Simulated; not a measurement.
# An interface of Al on Si, part 2 of 4

Aim: for Si, strain Al to the base's plane, then build the interface, and read its line-up and energy.

DFT PBE, scalar-relativistic, plane waves, PAW. Earlier steps stand in the parts before.

## 7. Relaxing the stack

input.yaml

```yaml
crystal:
  lattice:
    - [3.8679403874, 0.0, 0.0]
    - [0.0, 3.8679403874, 0.0]
    - [0.0, 0.0, 14.8777209293]
  atoms:
    - { symbol: Si, position: [0.0, 0.5, 0.0336072979] }
    - { symbol: Si, position: [0.0, 0.0, 0.1255248332] }
    - { symbol: Si, position: [-0.5, 0.0, 0.2174423685] }
    - { symbol: Si, position: [-0.5, -0.5, 0.3093599038] }
    - { symbol: Si, position: [-1.0, -0.5, 0.4012774391] }
    - { symbol: Si, position: [-1.0, -1.0, 0.4931949744] }
    - { symbol: Al, position: [-1.0, -1.0, 0.6524935667] }
    - { symbol: Al, position: [-0.5, -0.5, 0.6524935667] }
    - { symbol: Al, position: [-1.496970442, -1.0, 0.7956641422] }
    - { symbol: Al, position: [-0.996970442, -0.5, 0.7956641422] }
    - { symbol: Al, position: [-1.993940884, -1.0, 0.9388347177] }
    - { symbol: Al, position: [-1.493940884, -0.5, 0.9388347177] }
basis:
  ecutwfc: 420
kpoints:
  mp_grid: { grid: [9, 9, 2] }
hamiltonian:
  xc: pbe
scf:
  occupations: { method: gaussian, width: 0.1 }
output:
  forces: true
  stress: true
  eigenvalues: true
  populations: true
  write_density: true
  write_potential: true
  elf: true
  volumetric_format: npy
relax:
  adjacent_minimum: "off"
  f_tol: 0.02
  max_steps: 70
  cell: { fix: [a, b, gamma, alpha, beta], stress_tol: 0.15 }
```

Run with:

```sh
$ dft run input.yaml --threads 4 --pin off --max-ram 8192MiB --backend cpu --events-out ev --progress --plain --runs-dir out
```

The log of the run:

```text
Warning: RAYON_NUM_THREADS=4 ignored (pool sized by the plan → 4); use --threads N
[... 2 set-up lines as earlier in the session ...]
Pseudopotential: Si, paw, valence charge 4, recommended cutoff 420 eV (normal), Si.paw
[... 6 set-up lines as earlier in the session ...]
Crystal: 12 atoms, lattice volume = 222.585 Å³
Basis set: ecut = 420 eV, 4393 PW (Γ), exchange–correlation on 54×54×200 points (8 copies of the dense FFT grid, shifted against one another)
Bands: 33, of which v1, the nominal top of the filled ones, is band 21 counted from 1 (20 counted from 0)
Symmetry: 2 space group operations
Space group: Pm (ITA 6), of the structure as read, at distance tolerance 6.1e-5 Å
k-points: 50 of 162 (time reversal used)
Non-local potential: Si, projectors of the file, l = 0: 2, l = 1: 2, l = 2: 2
[... 2 set-up lines as earlier in the session ...]
PAW one-centre angular grid: Si, 110 points (default); XC on 64 Gauss nodes
[... 4 set-up lines as earlier in the session ...]
SCF iter   1: F=—  HF=-7036.937839 eV  |F-HF|=—  |Δ(HF+E_count)|=         —  Δρ=2.66e-3  dr2=1.14e-1  ethr=1.77e-3  ⟨swp⟩=7.4  Hψ=9235  notcnv=0  defer=11
preconditioner: auto → Kerker (q_TF=auto, 2.066 Å⁻¹)  [metal: Δε(μ)=0.006 eV  Ē_g=7.233 eV  σ=0.100 eV  W_gap=0.03  n_scr=36 (ndim 8)  ℏωp=16.1 eV  f_vac=0.000  D(μ)=4.59/eV (n_scr^D=28)]
SCF iter   2: F=—  HF=-7036.930670 eV  |F-HF|=—  |Δ(HF+E_count)|=   7.17e-3  Δρ=1.41e-3  dr2=2.37e-2  ethr=2.72e-4  ⟨swp⟩=1.0  Hψ=2050  notcnv=0  defer=15
SCF iter   3: F=—  HF=-7036.928438 eV  |F-HF|=—  |Δ(HF+E_count)|=   2.23e-3  Δρ=3.59e-4  dr2=9.09e-4  ethr=5.63e-5  ⟨swp⟩=1.6  Hψ=1741  notcnv=0  defer=15
SCF iter   4: F=—  HF=-7036.928439 eV  |F-HF|=—  |Δ(HF+E_count)|=   8.85e-7  Δρ=1.09e-4  dr2=1.54e-4  ethr=2.16e-6  ⟨swp⟩=2.5  Hψ=2382  notcnv=0  defer=15
SCF iter   5: F=—  HF=-7036.928448 eV  |F-HF|=—  |Δ(HF+E_count)|=   8.89e-6  Δρ=3.50e-5  dr2=2.00e-5  ethr=3.66e-7  ⟨swp⟩=1.0  Hψ=1415  notcnv=0  defer=15
SCF iter   6: F=—  HF=-7036.928486 eV  |F-HF|=—  |Δ(HF+E_count)|=   3.86e-5  Δρ=1.03e-5  dr2=2.64e-6  ethr=4.76e-8  ⟨swp⟩=1.7  Hψ=1957  notcnv=0  defer=15
SCF iter   7: F=—  HF=-7036.928486 eV  |F-HF|=—  |Δ(HF+E_count)|=   8.78e-8  Δρ=2.80e-6  dr2=2.35e-7  ethr=6.28e-9  ⟨swp⟩=1.9  Hψ=1818  notcnv=0  defer=15
SCF iter   8: F=-7036.928486 eV  HF=-7036.928486 eV  |F-HF|=2.13e-8  |Δ(HF+E_count)|=   1.09e-8  Δρ=9.99e-7  dr2=2.48e-8  ethr=2.38e-10  ⟨swp⟩=15.0  Hψ=11626  notcnv=0
SCF 1 converged in 8 iterations: F = -7036.928486 eV  dr2 = 2.48e-8
relax step   1: F+E_penalty+E_count = -7036.92848626 eV  Δ(F+E_penalty+E_count) = +0.000e0 eV  max|allowed force component| = 2.160e0 eV/Å  Δτ_max = 0.0000 Å  P = +4.177 GPa  Ω = 222.585 Å³  fix = [a, b, alpha, beta, gamma]  reactions: a +2.639, b +4.257 GPa; beta -0.134 GPa/rad  (8 SCF iters, dr2 threshold 1.00e-7 eV, accepted)
Crystal: 12 atoms, lattice volume = 226.784 Å³
Basis set: ecut = 420 eV, 4507 PW (Γ), exchange–correlation on 54×54×200 points (8 copies of the dense FFT grid, shifted against one another)
[... 2 set-up lines as earlier in the session ...]
iter 1 solved again at ethr=2.21e-3 eV; its pass at ethr=3.10e-3 eV (dr2=9.30e-1 eV) is discarded
SCF iter   1: F=—  HF=-7037.535582 eV  |F-HF|=—  |Δ(HF+E_count)|=         —  Δρ=7.02e-3  dr2=8.54e-1  ethr=2.21e-3  ⟨swp⟩=1.2  Hψ=10496  notcnv=0
preconditioner: auto → Kerker (q_TF=auto, 2.060 Å⁻¹)  [metal: Δε(μ)=0.019 eV  Ē_g=7.148 eV  σ=0.100 eV  W_gap=0.11  n_scr=36 (ndim 8)  ℏωp=16.0 eV  f_vac=0.000  D(μ)=4.12/eV (n_scr^D=20)]
SCF iter   2: F=—  HF=-7037.492623 eV  |F-HF|=—  |Δ(HF+E_count)|=   4.30e-2  Δρ=3.93e-3  dr2=2.25e-1  ethr=2.03e-3  ⟨swp⟩=1.0  Hψ=1650  notcnv=0
SCF iter   3: F=—  HF=-7037.477465 eV  |F-HF|=—  |Δ(HF+E_count)|=   1.52e-2  Δρ=4.91e-4  dr2=3.41e-3  ethr=5.35e-4  ⟨swp⟩=1.0  Hψ=1652  notcnv=0
SCF iter   4: F=—  HF=-7037.477591 eV  |F-HF|=—  |Δ(HF+E_count)|=   1.26e-4  Δρ=1.43e-4  dr2=3.58e-4  ethr=8.13e-6  ⟨swp⟩=2.3  Hψ=2082  notcnv=0
SCF iter   5: F=—  HF=-7037.477619 eV  |F-HF|=—  |Δ(HF+E_count)|=   2.78e-5  Δρ=4.07e-5  dr2=2.63e-5  ethr=8.53e-7  ⟨swp⟩=1.5  Hψ=1784  notcnv=0
SCF iter   6: F=—  HF=-7037.477618 eV  |F-HF|=—  |Δ(HF+E_count)|=   5.43e-7  Δρ=1.24e-5  dr2=2.00e-6  ethr=6.25e-8  ⟨swp⟩=2.1  Hψ=2042  notcnv=0
SCF iter   7: F=-7037.477618 eV  HF=-7037.477618 eV  |F-HF|=1.64e-8  |Δ(HF+E_count)|=   1.05e-7  Δρ=2.90e-6  dr2=5.72e-8  ethr=2.86e-9  ⟨swp⟩=14.0  Hψ=13010  notcnv=0
SCF 2 converged in 7 iterations: F = -7037.477618 eV  dr2 = 5.72e-8
relax step   2: F+E_penalty+E_count = -7037.47761839 eV  Δ(F+E_penalty+E_count) = -5.491e-1 eV  max|allowed force component| = 1.046e0 eV/Å  Δτ_max = 0.1520 Å  P = +1.741 GPa  Ω = 226.784 Å³  energy of the carried Pulay correction = -1.061e-3 eV  fix = [a, b, alpha, beta, gamma]  reactions: a +1.320, b +1.808 GPa; beta -0.070 GPa/rad  (7 SCF iters, dr2 threshold 1.20e-6 eV, accepted)
Crystal: 12 atoms, lattice volume = 229.692 Å³
Basis set: ecut = 420 eV, 4563 PW (Γ), exchange–correlation on 54×54×200 points (8 copies of the dense FFT grid, shifted against one another)
iter 1 solved again at ethr=2.80e-4 eV; its pass at ethr=3.10e-3 eV (dr2=1.17e-1 eV) is discarded
SCF iter   1: F=—  HF=-7037.654976 eV  |F-HF|=—  |Δ(HF+E_count)|=         —  Δρ=3.85e-3  dr2=9.21e-2  ethr=2.80e-4  ⟨swp⟩=1.3  Hψ=9979  notcnv=0
preconditioner: auto → Kerker (q_TF=auto, 2.055 Å⁻¹)  [metal: Δε(μ)=0.014 eV  Ē_g=7.097 eV  σ=0.100 eV  W_gap=0.08  n_scr=38 (ndim 8)  ℏωp=15.9 eV  f_vac=0.000  D(μ)=3.81/eV (n_scr^D=20)]
SCF iter   2: F=—  HF=-7037.641987 eV  |F-HF|=—  |Δ(HF+E_count)|=   1.30e-2  Δρ=2.19e-3  dr2=2.99e-2  ethr=2.19e-4  ⟨swp⟩=1.0  Hψ=1651  notcnv=0
SCF iter   3: F=—  HF=-7037.636871 eV  |F-HF|=—  |Δ(HF+E_count)|=   5.12e-3  Δρ=2.51e-4  dr2=1.19e-3  ethr=7.12e-5  ⟨swp⟩=2.4  Hψ=2400  notcnv=0
SCF iter   4: F=—  HF=-7037.636880 eV  |F-HF|=—  |Δ(HF+E_count)|=   9.84e-6  Δρ=6.24e-5  dr2=1.57e-4  ethr=2.84e-6  ⟨swp⟩=1.2  Hψ=1735  notcnv=0
SCF iter   5: F=—  HF=-7037.636873 eV  |F-HF|=—  |Δ(HF+E_count)|=   7.51e-6  Δρ=2.83e-5  dr2=1.16e-5  ethr=3.73e-7  ⟨swp⟩=1.0  Hψ=1650  notcnv=0
SCF iter   6: F=-7037.636873 eV  HF=-7037.636873 eV  |F-HF|=1.64e-7  |Δ(HF+E_count)|=   1.22e-8  Δρ=6.39e-6  dr2=3.23e-7  ethr=2.86e-9  ⟨swp⟩=12.4  Hψ=13693  notcnv=0
SCF 3 converged in 6 iterations: F = -7037.636873 eV  dr2 = 3.23e-7
relax step   3: F+E_penalty+E_count = -7037.63687273 eV  Δ(F+E_penalty+E_count) = -1.593e-1 eV  max|allowed force component| = 1.627e-1 eV/Å  Δτ_max = 0.1542 Å  P = +0.557 GPa  Ω = 229.692 Å³  energy of the carried Pulay correction = -1.785e-3 eV  fix = [a, b, alpha, beta, gamma]  reactions: a +0.789, b +0.708 GPa; beta -0.023 GPa/rad  (6 SCF iters, dr2 threshold 1.20e-6 eV, accepted)
[... 10 lines left out ...]
relax step   4: F+E_penalty+E_count = -7037.64480567 eV  Δ(F+E_penalty+E_count) = -7.933e-3 eV  max|allowed force component| = 9.271e-2 eV/Å  Δτ_max = 0.0768 Å  P = +0.456 GPa  Ω = 230.674 Å³  energy of the carried Pulay correction = -2.027e-3 eV  fix = [a, b, alpha, beta, gamma]  reactions: a +0.776, b +0.567 GPa; beta -0.019 GPa/rad  (6 SCF iters, dr2 threshold 1.20e-6 eV, accepted)
[... 9 lines left out ...]
relax step   5: F+E_penalty+E_count = -7037.64714409 eV  Δ(F+E_penalty+E_count) = -2.338e-3 eV  max|allowed force component| = 2.906e-2 eV/Å  Δτ_max = 0.0295 Å  P = +0.439 GPa  Ω = 230.559 Å³  energy of the carried Pulay correction = -1.999e-3 eV  fix = [a, b, alpha, beta, gamma]  reactions: a +0.759, b +0.571 GPa; beta -0.018 GPa/rad  (5 SCF iters, dr2 threshold 5.37e-7 eV, accepted)
[... 9 lines left out ...]
relax step   6: F+E_penalty+E_count = -7037.64725899 eV  Δ(F+E_penalty+E_count) = -1.149e-4 eV  max|allowed force component| = 4.430e-3 eV/Å  Δτ_max = 0.0054 Å  P = +0.441 GPa  Ω = 230.603 Å³  energy of the carried Pulay correction = -2.009e-3 eV  fix = [a, b, alpha, beta, gamma]  reactions: a +0.754, b +0.571 GPa; beta -0.016 GPa/rad  (5 SCF iters, dr2 threshold 5.28e-8 eV, accepted)
Basis set: ecut = 420 eV, 4563 PW (Γ), exchange–correlation on 54×54×216 points (8 copies of the dense FFT grid, shifted against one another)
[... 1 set-up line as earlier in the session ...]
iter 1 solved again at ethr=8.20e-7 eV; its pass at ethr=3.10e-3 eV (dr2=3.44e-4 eV) is discarded
SCF iter   1: F=—  HF=-7037.650106 eV  |F-HF|=—  |Δ(HF+E_count)|=         —  Δρ=3.94e-5  dr2=3.62e-7  ethr=8.20e-7  ⟨swp⟩=3.0  Hψ=13488  notcnv=0
eigensolver tolerance schedule: the retry pair's looser diagonalisation over-reported the residual by 949.65 of it (diagonalisation noise at 0.34 of the residual, at the tolerance the schedule requests for it); recorded, not acted on — ethr = c·dr2/N_el stays at c = 1.0e-1
SCF iter   2: F=—  HF=-7037.650112 eV  |F-HF|=—  |Δ(HF+E_count)|=   6.28e-6  Δρ=2.08e-5  dr2=9.68e-8  ethr=8.62e-10  ⟨swp⟩=2.3  Hψ=2818  notcnv=0
SCF iter   3: F=—  HF=-7037.650114 eV  |F-HF|=—  |Δ(HF+E_count)|=   1.89e-6  Δρ=1.70e-6  dr2=6.92e-9  ethr=2.30e-10  ⟨swp⟩=2.0  Hψ=2693  notcnv=0
SCF iter   4: F=—  HF=-7037.650114 eV  |F-HF|=—  |Δ(HF+E_count)|=   8.43e-9  Δρ=5.44e-7  dr2=1.58e-9  ethr=2.57e-12  ⟨swp⟩=10.8  Hψ=9538  notcnv=0
SCF iter   5: F=-7037.650114 eV  HF=-7037.650114 eV  |F-HF|=1.24e-10  |Δ(HF+E_count)|=  6.37e-10  Δρ=7.11e-8  dr2=1.48e-10  ethr=2.57e-12  ⟨swp⟩=6.0  Hψ=6993  notcnv=0
SCF 7 converged in 5 iterations: F = -7037.650114 eV  dr2 = 1.48e-10
relax step   7: F+E_penalty+E_count = -7037.65011431 eV  Δ(F+E_penalty+E_count) = -2.855e-3 eV  max|allowed force component| = 4.270e-3 eV/Å  Δτ_max = 0.0000 Å  P = +0.460 GPa  Ω = 230.603 Å³  fix = [a, b, alpha, beta, gamma]  reactions: a +0.763, b +0.582 GPa; beta -0.016 GPa/rad  stress off target by 3.53e-2 GPa on what of the cell is left free  SCF on the basis re-selected at this cell (its energy is not comparable with the rows above)  (5 SCF iters)
basis re-selected at this cell: Δ(F+E_penalty+E_count) = -2.855e-3 eV, ΔP = +0.020 GPa vs the last step (what re-selecting the basis moved, of the pressure what is left beyond the Pulay correction that the steps carried, after the strain that the cell walked since its last selection, with what the two solves' SCF thresholds leave and, on support functions, any second-order correction that the steps lacked; it is no measure of the basis error at this ecutwfc). The dense FFT grid was sized anew with the basis: this SCF ran on 27×27×108 points, the steps before it on 27×27×100, so part of this shift can come from that change (see relax.cell in the input reference). This SCF's stress stands 3.53e-2 GPa from its target on what of the cell is left free (relax.cell.stress_tol is 1.50e-1 GPa) and its largest allowed force component is 4.27e-3 eV/Å (relax.f_tol is 2.00e-2 eV/Å): within both
SCF converged after 5 iterations
Free energy (F): -7037.650114 eV
Harris-Foulkes:  -7037.650114 eV  (|F-HF|=1.24e-10)
Internal energy: -7037.631705 eV  (E = F + TS)
E sigma→0 (E₀):  -7037.640910 eV
Entropy (-TS):   -0.018409 eV (-1.534 meV/atom)
Fermi energy:    6.459497 eV
--- Per-component energies (eV) ---
  E_band       = 73.339482
  E_kinetic    = 373.332723
  E_local      = -163.187208  (includes V_loc(G=0)·N_el)
  E_nonlocal   = 218.196175
  E_hartree    = 65.860446
  E_xc         = -566.728946
  E_vxc        = -450.371895  (∫ρ·V_xc dr)
  E_paw        = -5880.213020  (= ΣΔE_a)
  E_vpaw       = -36.351228  (= ΣTr[D̂ρ^β])
  E_aug_tail   = 0.000028  (compensation charges beyond the density's cutoff)
  E_ewald      = -1084.891904
  E_smearing   = -0.018409  (= −TS)
  E_closure    = -0.000000  (closes the sum)
  Σ components = -7037.650114   (vs F -7037.650114, Δ=0.00e0)
--- Forces (eV/Å), atoms counted from 1 ---
  atom   1  Si    -0.00001444     0.00000000    -0.00156425
  atom   2  Si     0.00005148    -0.00000000    -0.00323947
  atom   3  Si     0.00008213     0.00000000     0.00389135
  atom   4  Si    -0.00006678    -0.00000000     0.00024894
  atom   5  Si    -0.00002567     0.00000000     0.00048988
  atom   6  Si     0.00056338     0.00000000    -0.00414537
  atom   7  Al    -0.00045740     0.00000000    -0.00426995
  atom   8  Al    -0.00009259     0.00000000     0.00217355
  atom   9  Al     0.00007996    -0.00000000     0.00176023
  atom  10  Al    -0.00001461     0.00000000     0.00316694
  atom  11  Al    -0.00058740    -0.00000000    -0.00035918
  atom  12  Al     0.00048495    -0.00000000     0.00184400
  max |Σ_I F_I| component: 3.34e-6 eV/Å
--- Stress (GPa, compression-positive) ---
        0.763304       0.000000       0.016443
        0.000000       0.581628       0.000000
        0.016443       0.000000       0.035329
  P = ⅓ Tr σ = 0.4601 GPa (4.601 kbar)
--- Band table (eV; the first three rows and the last of 50) ---
  k-point 0: bands = ["-5.2240", "-4.5123", "-4.1529", "-2.8792", "-2.2978", "-0.0858", "0.3620", "3.4231", "3.5892", "3.7265", "3.8375", "4.2902", "4.4768", "4.6589", "4.8401", "5.5584", "5.8540", "6.0477", "6.2003", "6.4706", "6.6079", "7.0285", "7.0708", "7.1916", "7.4517", "7.7883", "8.1566", "8.3489", "8.5678", "8.7195", "9.0493", "9.6316", "9.6539"]
  k-point 1: bands = ["-5.2113", "-4.6305", "-3.8500", "-3.3682", "-1.5515", "-1.1067", "1.6988", "1.8559", "3.7402", "3.8459", "4.1943", "4.3998", "4.9096", "4.9527", "5.0095", "5.2610", "5.5267", "5.6411", "6.0856", "6.3869", "6.7238", "7.0583", "7.2273", "7.4736", "7.5994", "7.7995", "7.9394", "7.9618", "8.2795", "8.8430", "9.3003", "9.7503", "10.3392"]
  k-point 2: bands = ["-5.1184", "-4.4034", "-4.0410", "-2.7791", "-2.2011", "-0.0952", "0.4258", "2.8631", "2.9750", "3.1222", "3.8744", "3.9190", "4.3100", "4.5748", "4.7728", "4.9159", "5.1720", "5.9209", "6.2882", "6.7726", "7.1172", "7.3633", "7.4688", "7.6787", "7.7574", "8.1862", "8.5293", "8.5695", "8.5987", "8.9500", "9.1240", "9.7436", "9.7987"]
  k-point 49: bands = ["-2.1286", "-1.8422", "-1.5161", "-1.2353", "-0.8808", "-0.6414", "-0.1907", "0.6487", "0.8544", "1.2766", "1.7328", "1.9110", "2.2332", "2.6557", "2.7895", "2.9557", "3.0915", "3.2851", "3.9196", "4.1827", "4.6954", "4.9608", "6.1098", "6.3251", "6.6504", "7.2965", "8.0375", "8.1815", "8.5107", "8.8838", "9.3698", "9.7519", "10.9221"]
--- Relaxed structure (6 steps of the walk, 6 accepted, 1 SCFs on fresh bases) ---
  F+E_penalty+E_count = -7037.65011431 eV   max|allowed force component| = 4.270e-3 eV/Å   (the final SCF, on the basis selected at the relaxed cell)
  cell:  # Å, volume = 230.6027 Å³
    - [3.8679403874, -3.3696013707247553e-127, 2.6191604809027433e-80]
    - [-3.3696013707247553e-127, 3.8679403874, -3.3696013707247553e-127]
    - [1.0074389675409557e-79, -1.2960900069695233e-126, 15.413627629702237]
  atoms:
    - { symbol: Si, position: [0.0015190721969654732, 0.5000000000000001, 0.04531218257332718] }
    - { symbol: Si, position: [0.001096863969664848, 0.0, 0.13868467577876306] }
    - { symbol: Si, position: [-0.4989431974886874, 0.0, 0.22754898176243302] }
    - { symbol: Si, position: [-0.49906794968887114, -0.5000000000000001, 0.31618825630240477] }
    - { symbol: Si, position: [-0.9991135630430138, -0.5000000000000001, 0.40649508892096764] }
    - { symbol: Si, position: [-0.9994944009554205, -1.0000000000000002, 0.49309094504231993] }
    - { symbol: Al, position: [-0.9977101391067904, -1.0000000000000002, 0.6514454011284172] }
    - { symbol: Al, position: [-0.497781665080114, -0.5000000000000001, 0.6487061051109154] }
    - { symbol: Al, position: [-1.4979124610892502, -1.0000000000000002, 0.7872258199763065] }
    - { symbol: Al, position: [-0.9978916366137122, -0.5000000000000001, 0.7848952347545701] }
    - { symbol: Al, position: [-1.9981706654800095, -1.0000000000000002, 0.9187762514879995] }
    - { symbol: Al, position: [-1.4983529096207624, -0.5000000000000001, 0.9360227272615758] }
--- Löwdin populations: 12 sites ---
  site symbol       q [e]
     0     Si      4.0739
     1     Si      3.9297
     2     Si      3.9632
     3     Si      3.9354
     4     Si      3.9524
     5     Si      3.9823
     6     Al      3.0099
     7     Al      2.9215
     8     Al      2.9169
     9     Al      2.9658
    10     Al      2.9158
    11     Al      2.9284
  spilling = 0.012018 (of n_electrons = 42.000000)
```

Wall time 36 s (4 threads of Intel Xeon 6975P-C (Granite Rapids), shared host); peak memory 0.75 GiB.

Relaxation path:

```csv
step,energy from step 1 (eV/cell),largest force component (eV/Å),pressure (GPa),volume (Å³)
1,0.0000,2.1600,4.18,222.58
2,-0.5491,1.0458,1.74,226.78
3,-0.7084,0.1627,0.56,229.69
4,-0.7163,0.0927,0.46,230.67
5,-0.7187,0.0291,0.44,230.56
6,-0.7188,0.0044,0.44,230.60
7,-0.7216,0.0043,0.46,230.60
```

Step 1 is the start. Step 7 repeats the geometry before it on a plane-wave basis chosen anew for that cell, so its energy need not be comparable with the rows above.

|  | before | after | change |
| --- | --- | --- | --- |
| a (Å) | 3.868 | 3.868 | 0.0 % |
| b (Å) | 3.868 | 3.868 | 0.0 % |
| c (Å) | 14.878 | 15.414 | +3.6 % |
| volume (Å³/atom) | 18.55 | 19.22 | +3.6 % |
| shortest distance (Å) | 2.369 | 2.350 | -0.8 % |
| space group (0.01 Å) | Pm | Pmm2 | changed |

The run keeps the 2 symmetry operations of the start, so it could not have lowered the symmetry.

Plane-averaged electrostatic potential energy of an electron across the stack, counted from the Fermi level:

z (Å), V (eV) and a bar:
```
     0.00      -2.07 #################
     0.29      -3.81 ##########
     0.57      -5.48 ####
     0.86      -5.47 ####
     1.14      -3.90 ##########
     1.43      -2.71 ##############
     1.71      -4.07 #########
     2.28      -5.73 ####
     2.57      -4.35 ########
     2.85      -3.45 ############
     3.14      -4.75 #######
     3.43      -5.94 ###
     3.71      -5.58 ####
     4.00      -4.05 ##########
     4.28      -3.61 ###########
     4.57      -5.10 ######
     4.85      -6.01 ###
     5.14      -5.26 #####
     5.42      -3.61 ###########
     5.99      -5.20 #####
     6.28      -5.98 ###
     6.57      -5.15 ######
     6.85      -3.79 ###########
     7.14      -4.26 #########
     7.42      -5.58 ####
     7.71      -5.42 #####
     7.99      -3.20 #############
     8.28      -0.06 ########################
     8.56       1.64 ##############################
     8.85       1.37 #############################
     9.13      -0.89 #####################
     9.70      -6.35 #
     9.99      -6.68 
    10.28      -6.49 #
    10.56      -5.38 #####
    10.85      -2.80 ##############
    11.13      -1.87 #################
    11.42      -4.06 ##########
    11.70      -6.15 ##
    11.99      -6.68 
    12.27      -6.66 
    12.56      -6.00 ###
    12.84      -3.65 ###########
    13.42      -2.26 ################
    13.70      -4.71 #######
    13.99      -6.33 #
    14.27      -6.71 
    14.56      -6.48 #
    14.84      -5.18 #####
    15.13      -2.90 ##############
```

Per atom:

| atom | Löwdin electrons |
| --- | --- |
| Si1 | 4.07 |
| Si2 | 3.93 |
| Si3 | 3.96 |
| Si4 | 3.94 |
| Si5 | 3.95 |
| Si6 | 3.98 |
| Al7 | 3.01 |
| Al8 | 2.92 |
| Al9 | 2.92 |
| Al10 | 2.97 |
| Al11 | 2.92 |
| Al12 | 2.93 |

The Löwdin counts miss 0.50 of the 42 electrons, which the atomic orbitals do not span, so they are no charges.

Density in a lattice plane of the grid's cell (edges 3.87 and 15.41 Å, at 0.001 of the third edge), which holds Si and Al.

Ten even steps from ' ' (0.03 e/Å³) to '@' (0.54 e/Å³):
```
..----::----
  ::::..::::
------------
::--::  ::--
::----..----
::----::----
  ::::..::::
==--..  ..--
@@++..  ..++
  **==::==**
**@@@@**@@@@
::==**  **==
    --**--  
      ..    
..          
++--      --
..++--..--++
++@@%%**%%@@
::==**  **==
::--******--
```
Columns run along the first of these edges and rows up along the second, over one cell in 6 and 20 even steps from the bottom left corner. Atoms in the plane (fractional): Si at (0.50, 0.05), Si at (0.00, 0.14), Si at (0.50, 0.41), Si at (0.00, 0.49), Al at (0.00, 0.65), Al at (0.50, 0.78), Al at (0.00, 0.92).

ELF in the same plane.

Ten even steps from ' ' (0.02) to '@' (0.92):
```
  ++==::==++
..::--..--::
++****++****
::==::..::==
--====  ====
::**++==++**
::..==::==..
##**::..::**
@@%%::  ::%%
**++##--##++
==@@@@==@@@@
--##++==++##
  ..++**++..
    ..::..  
..          
**++..  ..++
====**::**==
==@@@@**@@@@
--##**++**##
::++##++##++
```
Columns run along the first of these edges and rows up along the second, over one cell in 6 and 20 even steps from the bottom left corner. Atoms in the plane (fractional): Si at (0.50, 0.05), Si at (0.00, 0.14), Si at (0.50, 0.41), Si at (0.00, 0.49), Al at (0.00, 0.65), Al at (0.50, 0.78), Al at (0.00, 0.92).

Both are smooth fields of the valence electrons: close to the nuclei they are not physical.

The highest ELF values outside the cores: 0.95 on the Si–Si line, 1.2 Å from Si; 0.94 on the Si–Al line, 1.1 Å from Si; 0.78 on the Al–Al line, 1.1 Å from Al.

The plane's vectors are held, so a pressure remains.

[end of part 2 of 4]
